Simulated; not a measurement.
# F: energies, forces and stress near the listed structure

How do energy, forces, pressure and gap of F change under further strains and shifts, swapped elements, distortions that keep the symmetry? Each case is one self-consistent run.

Computed with an electronic-structure code (DFT PBEsol, scalar-relativistic, plane waves, PAW, unless a step's input says otherwise).

1 further run of the same task is left out (set aside as unsound or not needed).

### Step 1. Starting point

It takes space group C2/m (No. 12, monoclinic). Conventional cell: a = 5.500 Å, b = 3.280 Å, c = 7.284 Å, α = 90.00°, β = 102.17°, γ = 90.00°. F (site symmetry m) is surrounded by 1 F at 1.44 Å. F (site symmetry m) is surrounded by 1 F at 1.45 Å.

As a file:

```
CELL_PARAMETERS angstrom
2.75000 -1.64000 0.00000
2.75000 1.64000 0.00000
-1.53601 0.00000 7.12002
ATOMIC_POSITIONS crystal
F 0.05040 0.05040 0.09960
F 0.94960 0.94960 0.90040
F 0.50500 0.50500 0.60000
F 0.49500 0.49500 0.40000
```

The structure comes from the Crystallography Open Database.

### Step 2. Substitution of an element, cell strained: F → I, first probe

Against the listed cell: I takes all sites of F, and lengths are scaled by 1.863 as a first guess of the size; strain xx, yy, zz, yz, xz, xy = +0.6, +0.6, +0.6, +0.0, +0.0, +0.0 %.

Input file input.yaml:

```yaml
crystal:
  lattice:
    - [5.1566295, -3.07522632, 0.0]
    - [5.1566295, 3.07522632, 0.0]
    - [-2.8802307194, 0.0, 13.3510200628]
  atoms:
    - { symbol: I, position: [0.0504, 0.0504, 0.0996] }
    - { symbol: I, position: [0.9496, 0.9496, 0.9004] }
    - { symbol: I, position: [0.505, 0.505, 0.6] }
    - { symbol: I, position: [0.495, 0.495, 0.4] }
basis:
  ecutwfc: 420
kpoints:
  mp_grid: { grid: [4, 4, 2] }
hamiltonian:
  xc: pbesol
scf:
  occupations: { method: gaussian, width: 0.1 }
output:
  forces: true
  stress: true
  eigenvalues: true
```

On the command line:

```console
$ dft run input.yaml --threads 1 --pin off --max-ram 1331MiB --backend cpu --events-out ev --progress --plain --runs-dir out
```

Log, shortened:

```text
Warning: RAYON_NUM_THREADS=1 ignored (pool sized by the plan → 1); use --threads N
[...]
Pseudopotentials: kind: paw
Pseudopotential: I, paw, valence charge 17, recommended cutoff 420 eV (normal), I.paw
Functional definition: PBEsol
[...]
Crystal: 4 atoms, lattice volume = 423.436 Å³
Basis set: ecut = 420 eV, 8243 PW (Γ), exchange–correlation on 90×90×192 points (8 copies of the dense FFT grid, shifted against one another)
Bands: 41, of which v1, the nominal top of the filled ones, is band 34 counted from 1 (33 counted from 0)
Symmetry: 4 space group operations
Space group: C2/m (ITA 12), of the structure as read, at distance tolerance 7.5e-5 Å
k-points: 14 of 32
[...]
SCF iter   1: F=—  HF=-29727.925195 eV  |F-HF|=—  |Δ(HF+E_count)|=         —  Δρ=1.03e-3  dr2=1.92e-3  ethr=1.77e-3  ⟨swp⟩=9.6  Hψ=2763  notcnv=0  defer=11
[...]
SCF iter   7: F=-29727.927707 eV  HF=-29727.927707 eV  |F-HF|=3.77e-9  |Δ(HF+E_count)|=   1.36e-7  Δρ=1.14e-6  dr2=1.08e-8  ethr=1.47e-10  ⟨swp⟩=14.4  Hψ=2915  notcnv=0
[...]
SCF converged after 7 iterations
Free energy (F): -29727.927707 eV
[...]
E sigma→0 (E₀):  -29727.927707 eV
Fermi energy:    -1.306616 eV
[...]
--- Forces (eV/Å), atoms counted from 1 ---
  atom   1  I     -0.06943307     0.00000000    -0.39170734
  atom   2  I      0.06943307     0.00000000     0.39170734
  atom   3  I      0.09301613     0.00000000    -0.49686796
  atom   4  I     -0.09301613     0.00000000     0.49686796
[...]
--- Stress (GPa, compression-positive) ---
       -0.077961       0.000000       0.024381
        0.000000      -0.051161       0.000000
        0.024381       0.000000      -1.099609
  P = ⅓ Tr σ = -0.4096 GPa (-4.096 kbar)
--- Band table (eV; the first three rows and the last of 14) ---
[...]
```

Wall time 12 s (1 thread of an Arm CPU, shared host); peak memory 0.6 GiB.

### Step 3. Substitution of an element, cell strained: F → I

Changes to input.yaml since step 2:

```diff
@@ -13,3 +13,3 @@
 kpoints:
-  mp_grid: { grid: [4, 4, 2] }
+  mp_grid: { grid: [6, 6, 2] }
 hamiltonian:
@@ -17,3 +17,3 @@
 scf:
-  occupations: { method: gaussian, width: 0.1 }
+  occupations: { method: gaussian, width: 0.02 }
 output:
@@ -22 +22,2 @@
   eigenvalues: true
+  populations: true
```

On the command line:

```console
$ dft run input.yaml --threads 1 --pin off --max-ram 1331MiB --backend cpu --events-out ev --progress --plain --runs-dir out
```

Log, shortened:

```text
Warning: RAYON_NUM_THREADS=1 ignored (pool sized by the plan → 1); use --threads N
[...]
[... 3 set-up lines as earlier in the session ...]
[...]
Crystal: 4 atoms, lattice volume = 423.436 Å³
Basis set: ecut = 420 eV, 8243 PW (Γ), exchange–correlation on 90×90×192 points (8 copies of the dense FFT grid, shifted against one another)
Bands: 41, of which v1, the nominal top of the filled ones, is band 34 counted from 1 (33 counted from 0)
[... 2 set-up lines as earlier in the session ...]
k-points: 26 of 72
[...]
SCF iter   1: F=—  HF=-29727.924152 eV  |F-HF|=—  |Δ(HF+E_count)|=         —  Δρ=1.06e-3  dr2=1.72e-3  ethr=1.77e-3  ⟨swp⟩=10.8  Hψ=5433  notcnv=0  defer=2
[...]
SCF iter   7: F=-29727.927724 eV  HF=-29727.927724 eV  |F-HF|=4.35e-9  |Δ(HF+E_count)|=   3.27e-8  Δρ=1.03e-6  dr2=9.35e-9  ethr=1.47e-10  ⟨swp⟩=14.3  Hψ=4891  notcnv=0
[...]
SCF converged after 7 iterations
Free energy (F): -29727.927724 eV
[...]
E sigma→0 (E₀):  -29727.927724 eV
Fermi energy:    -1.310056 eV
[...]
--- Forces (eV/Å), atoms counted from 1 ---
  atom   1  I     -0.06943091     0.00000000    -0.39168345
  atom   2  I      0.06943091     0.00000000     0.39168345
  atom   3  I      0.09301405     0.00000000    -0.49685323
  atom   4  I     -0.09301405     0.00000000     0.49685323
[...]
--- Stress (GPa, compression-positive) ---
       -0.077980       0.000000       0.024381
        0.000000      -0.051182       0.000000
        0.024381       0.000000      -1.099604
  P = ⅓ Tr σ = -0.4096 GPa (-4.096 kbar)
--- Band table (eV; the first three rows and the last of 26) ---
[...]
--- Löwdin populations: 4 sites ---
  site symbol       q [e]
     0      I     16.9665
     1      I     16.9665
     2      I     16.9682
     3      I     16.9682
  spilling = 0.001921 (of n_electrons = 68.000000)
```

Run time: 28 s. Hardware: 1 thread of an Arm CPU, shared host; peak memory 0.68 GiB.

By site:

| atom | Löwdin electrons |
| --- | --- |
| I1 | 16.97 |
| I2 | 16.97 |
| I3 | 16.97 |
| I4 | 16.97 |

### Step 4. A distortion that keeps the symmetry

Against the listed cell: strain xx, yy, zz, yz, xz, xy = -0.5, +0.6, +9.1, +0.0, +0.1, +0.0 %; atoms moved by 0.03 Å root mean square, at most 0.04 Å.

Input file input.yaml:

```yaml
crystal:
  lattice:
    - [2.7368825, -1.6495612, 0.0033825]
    - [2.7368825, 1.6495612, 0.0033825]
    - [-1.5199256077, 0.0, 7.7627061183]
  atoms:
    - { symbol: F, position: [0.0497308686, 0.0497308686, 0.0979180719] }
    - { symbol: F, position: [0.9502691314, 0.9502691314, 0.9020819281] }
    - { symbol: F, position: [0.4976833294, 0.4976833294, 0.600261757] }
    - { symbol: F, position: [0.5023166706, 0.5023166706, 0.399738243] }
basis:
  ecutwfc: 420
kpoints:
  mp_grid: { grid: [10, 10, 4] }
hamiltonian:
  xc: pbesol
scf:
  occupations: { method: gaussian, width: 0.02 }
output:
  forces: true
  stress: true
  eigenvalues: true
  populations: true
```

On the command line:

```console
$ dft run input.yaml --threads 1 --pin off --max-ram 1331MiB --backend cpu --events-out ev --progress --plain --runs-dir out
```

Log, shortened:

```text
Warning: RAYON_NUM_THREADS=1 ignored (pool sized by the plan → 1); use --threads N
[...]
[... 1 set-up line as earlier in the session ...]
Pseudopotential: F, paw, valence charge 7, recommended cutoff 420 eV (normal), F.paw
[... 1 set-up line as earlier in the session ...]
[...]
Crystal: 4 atoms, lattice volume = 70.109 Å³
Basis set: ecut = 420 eV, 1381 PW (Γ), exchange–correlation on 48×48×108 points (8 copies of the dense FFT grid, shifted against one another)
Bands: 18, of which v1, the nominal top of the filled ones, is band 14 counted from 1 (13 counted from 0)
[... 1 set-up line as earlier in the session ...]
Space group: C2/m (ITA 12), of the structure as read, at distance tolerance 4.1e-5 Å
k-points: 117 of 400
[...]
SCF iter   1: F=—  HF=-3189.880949 eV  |F-HF|=—  |Δ(HF+E_count)|=         —  Δρ=9.01e-3  dr2=2.76e-2  ethr=1.77e-3  ⟨swp⟩=4.2  Hψ=8595  notcnv=0
[...]
Free energy (F): -3189.874153 eV
[...]
E sigma→0 (E₀):  -3189.874153 eV
Fermi energy:    -3.924386 eV
[...]
--- Forces (eV/Å), atoms counted from 1 ---
  atom   1  F     -0.53141021     0.00000000    -3.30054559
  atom   2  F      0.53141021    -0.00000000     3.30054559
  atom   3  F      0.81569492    -0.00000000    -3.77439383
  atom   4  F     -0.81569492     0.00000000     3.77439383
[...]
--- Stress (GPa, compression-positive) ---
       -0.552509       0.000000       1.015666
        0.000000       0.232204      -0.000000
        1.015663      -0.000000     -25.930805
  P = ⅓ Tr σ = -8.7504 GPa (-87.504 kbar)
--- Band table (eV; the first three rows and the last of 117) ---
  k-point 0: bands = ["-27.6171", "-27.0983", "-23.4715", "-23.2466", "-10.1389", "-9.4385", "-6.8746", "-6.8067", "-6.5539", "-6.5189", "-4.6837", "-4.6298", "-4.5690", "-4.5221", "-3.3267", "-2.3887", "4.8817", "7.0119"]
[...]
--- Löwdin populations: 4 sites ---
  site symbol       q [e]
     0      F      6.9874
     1      F      6.9874
     2      F      6.9948
     3      F      6.9948
  spilling = 0.001265 (of n_electrons = 28.000000)
```

It took 6.7 s on 1 thread of an Arm CPU, shared host; peak memory 0.36 GiB.

By site:

| atom | Löwdin electrons |
| --- | --- |
| F1 | 6.99 |
| F2 | 6.99 |
| F3 | 6.99 |
| F4 | 6.99 |

### Step 5. A distortion of lower symmetry

Against the listed cell: strain xx, yy, zz, yz, xz, xy = +8.6, -2.7, +1.9, +0.0, -4.0, +0.0 %; atoms moved by 0.03 Å root mean square, at most 0.03 Å.

Input file input.yaml:

```yaml
crystal:
  lattice:
    - [2.98617, -1.5952116, -0.11121]
    - [2.98617, 1.5952116, -0.11121]
    - [-1.9558561476, 0.0, 7.3179150258]
  atoms:
    - { symbol: F, position: [0.0416791714, 0.0515988347, 0.0980925551] }
    - { symbol: F, position: [0.9484011653, 0.9583208286, 0.9019074449] }
    - { symbol: F, position: [0.507345375, 0.4974257117, 0.6030034551] }
    - { symbol: F, position: [0.5025742883, 0.492654625, 0.3969965449] }
basis:
  ecutwfc: 420
kpoints:
  mp_grid: { grid: [10, 10, 4] }
hamiltonian:
  xc: pbesol
scf:
  occupations: { method: gaussian, width: 0.02 }
output:
  forces: true
  stress: true
  eigenvalues: true
  populations: true
```

On the command line:

```console
$ dft run input.yaml --threads 1 --pin off --max-ram 1331MiB --backend cpu --events-out ev --progress --plain --runs-dir out
```

Log, shortened:

```text
Warning: RAYON_NUM_THREADS=1 ignored (pool sized by the plan → 1); use --threads N
[...]
[... 3 set-up lines as earlier in the session ...]
[...]
Crystal: 4 atoms, lattice volume = 69.025 Å³
Basis set: ecut = 420 eV, 1361 PW (Γ), exchange–correlation on 48×48×108 points (8 copies of the dense FFT grid, shifted against one another)
Bands: 18, of which v1, the nominal top of the filled ones, is band 14 counted from 1 (13 counted from 0)
Symmetry: 2 space group operations
Space group: C2 (ITA 5), of the structure as read, at distance tolerance 4.1e-5 Å
k-points: 117 of 400 (time reversal used)
[...]
SCF iter   1: F=—  HF=-3190.312508 eV  |F-HF|=—  |Δ(HF+E_count)|=         —  Δρ=9.30e-3  dr2=3.15e-2  ethr=1.77e-3  ⟨swp⟩=5.4  Hψ=9775  notcnv=0
[...]
Free energy (F): -3190.302547 eV
[...]
E sigma→0 (E₀):  -3190.302547 eV
Fermi energy:    -3.384812 eV
[...]
--- Forces (eV/Å), atoms counted from 1 ---
  atom   1  F     -0.08885563     0.00018482    -0.85629911
  atom   2  F      0.08885563     0.00018482     0.85629911
  atom   3  F      0.84310844    -0.00018594    -3.29421985
  atom   4  F     -0.84310844    -0.00018594     3.29421985
[...]
--- Stress (GPa, compression-positive) ---
       -0.683677       0.000000       2.640636
        0.000000       0.301283       0.000000
        2.640622       0.000000     -14.816927
  P = ⅓ Tr σ = -5.0664 GPa (-50.664 kbar)
--- Band table (eV; the first three rows and the last of 117) ---
  k-point 0: bands = ["-28.7926", "-27.2231", "-23.1131", "-22.6184", "-10.5579", "-9.4625", "-7.4478", "-7.3692", "-6.6179", "-6.5200", "-4.4977", "-4.3943", "-4.2376", "-4.1499", "-2.6197", "-0.9254", "4.9556", "7.1108"]
[...]
--- Löwdin populations: 4 sites ---
  site symbol       q [e]
     0      F      6.9777
     1      F      6.9777
     2      F      6.9977
     3      F      6.9977
  spilling = 0.001755 (of n_electrons = 28.000000)
```

It took 13 s on 1 thread of an Arm CPU, shared host; peak memory 0.39 GiB.

By site:

| atom | Löwdin electrons |
| --- | --- |
| F1 | 6.98 |
| F2 | 6.98 |
| F3 | 7.00 |
| F4 | 7.00 |

Sizes of the forces (eV/Å): F1 0.86, F2 0.86, F3 3.40, F4 3.40.

### Step 6. A distortion that keeps the symmetry

What differs from the listed cell: strain xx, yy, zz, yz, xz, xy = +3.0, +3.0, +4.5, +0.0, +0.1, +0.0 %; atoms moved by 0.10 Å root mean square, at most 0.13 Å.

Input file input.yaml:

```yaml
crystal:
  lattice:
    - [2.8331875, -1.6897084, 0.00165]
    - [2.8331875, 1.6897084, 0.00165]
    - [-1.5782022905, 0.0, 7.4414928996]
  atoms:
    - { symbol: F, position: [0.0416203075, 0.0416203075, 0.1011198635] }
    - { symbol: F, position: [0.9583796925, 0.9583796925, 0.8988801365] }
    - { symbol: F, position: [0.5243369476, 0.5243369476, 0.5919999926] }
    - { symbol: F, position: [0.4756630524, 0.4756630524, 0.4080000074] }
basis:
  ecutwfc: 420
kpoints:
  mp_grid: { grid: [10, 10, 4] }
hamiltonian:
  xc: pbesol
scf:
  occupations: { method: gaussian, width: 0.02 }
output:
  forces: true
  stress: true
  eigenvalues: true
```

On the command line:

```console
$ dft run input.yaml --threads 1 --pin off --max-ram 1331MiB --backend cpu --events-out ev --progress --plain --runs-dir out
```

Log, shortened:

```text
Warning: RAYON_NUM_THREADS=1 ignored (pool sized by the plan → 1); use --threads N
[...]
[... 3 set-up lines as earlier in the session ...]
[...]
Crystal: 4 atoms, lattice volume = 71.258 Å³
Basis set: ecut = 420 eV, 1403 PW (Γ), exchange–correlation on 48×48×108 points (8 copies of the dense FFT grid, shifted against one another)
Bands: 18, of which v1, the nominal top of the filled ones, is band 14 counted from 1 (13 counted from 0)
[... 2 set-up lines as earlier in the session ...]
k-points: 117 of 400
[...]
SCF iter   1: F=—  HF=-3190.432252 eV  |F-HF|=—  |Δ(HF+E_count)|=         —  Δρ=9.57e-3  dr2=3.93e-2  ethr=1.77e-3  ⟨swp⟩=5.9  Hψ=9704  notcnv=0
[...]
SCF iter   6: F=-3190.418467 eV  HF=-3190.418467 eV  |F-HF|=1.58e-7  |Δ(HF+E_count)|=   1.83e-6  Δρ=1.39e-5  dr2=3.76e-8  ethr=3.57e-10  ⟨swp⟩=5.3  Hψ=8942  notcnv=0
[...]
SCF converged after 6 iterations
Free energy (F): -3190.418467 eV
[...]
E sigma→0 (E₀):  -3190.418467 eV
Fermi energy:    -3.210599 eV
[...]
--- Forces (eV/Å), atoms counted from 1 ---
  atom   1  F     -0.29454703     0.00000000    -2.88304875
  atom   2  F      0.29454703     0.00000000     2.88304875
  atom   3  F     -0.01718033     0.00000000     1.24438131
  atom   4  F      0.01718033     0.00000000    -1.24438131
[...]
--- Stress (GPa, compression-positive) ---
        0.110687       0.000000      -1.053168
        0.000000       0.150687       0.000000
       -1.053174       0.000000      -6.292835
  P = ⅓ Tr σ = -2.0105 GPa (-20.105 kbar)
--- Band table (eV; the first three rows and the last of 117) ---
  k-point 0: bands = ["-29.6934", "-27.7272", "-23.0683", "-22.4052", "-10.9004", "-9.8416", "-7.8844", "-7.8532", "-6.9130", "-6.8818", "-4.4546", "-4.4309", "-4.1150", "-4.1056", "-2.3156", "-0.1400", "4.6962", "6.6953"]
[...]
```

Wall time 5.1 s (1 thread of an Arm CPU, shared host); peak memory 0.37 GiB.

### Step 7. Summary of results

| step | case | energy (meV/atom) | pressure (GPa) | largest force (eV/Å) | gap on the mesh (eV) |
| --- | --- | --- | --- | --- | --- |
| 3 | substitution of an element, cell strained: F → I | n/a | -0.4 | 0.51 | 1.36 |
| 4 | a distortion that keeps the symmetry | +0.0 | -8.8 | 3.86 | 1.20 |
| 5 | a distortion of lower symmetry | -107.1 | -5.1 | 3.40 | 1.53 |
| 6 | a distortion that keeps the symmetry | -136.1 | -2.0 | 2.90 | 1.79 |

Energies are counted from step 4, with the smearing taken to zero. Other atoms or functionals have another zero of energy (n/a). 

What this shows: Among the distorted cells of the listed formula and level the largest force, 3.86 eV/Å, comes in step 4, shared by 2 atoms. Among the distorted cells of the listed formula and level the gap runs from 1.20 eV to 1.79 eV. Spin-orbit coupling is left out, which matters for the bands of I.

The gaps are Kohn-Sham values of a semilocal functional, not quasiparticle or optical gaps. Such gaps usually fall short of the measured ones; spin-orbit coupling, left out here, narrows gaps with I, so the two errors partly cancel.
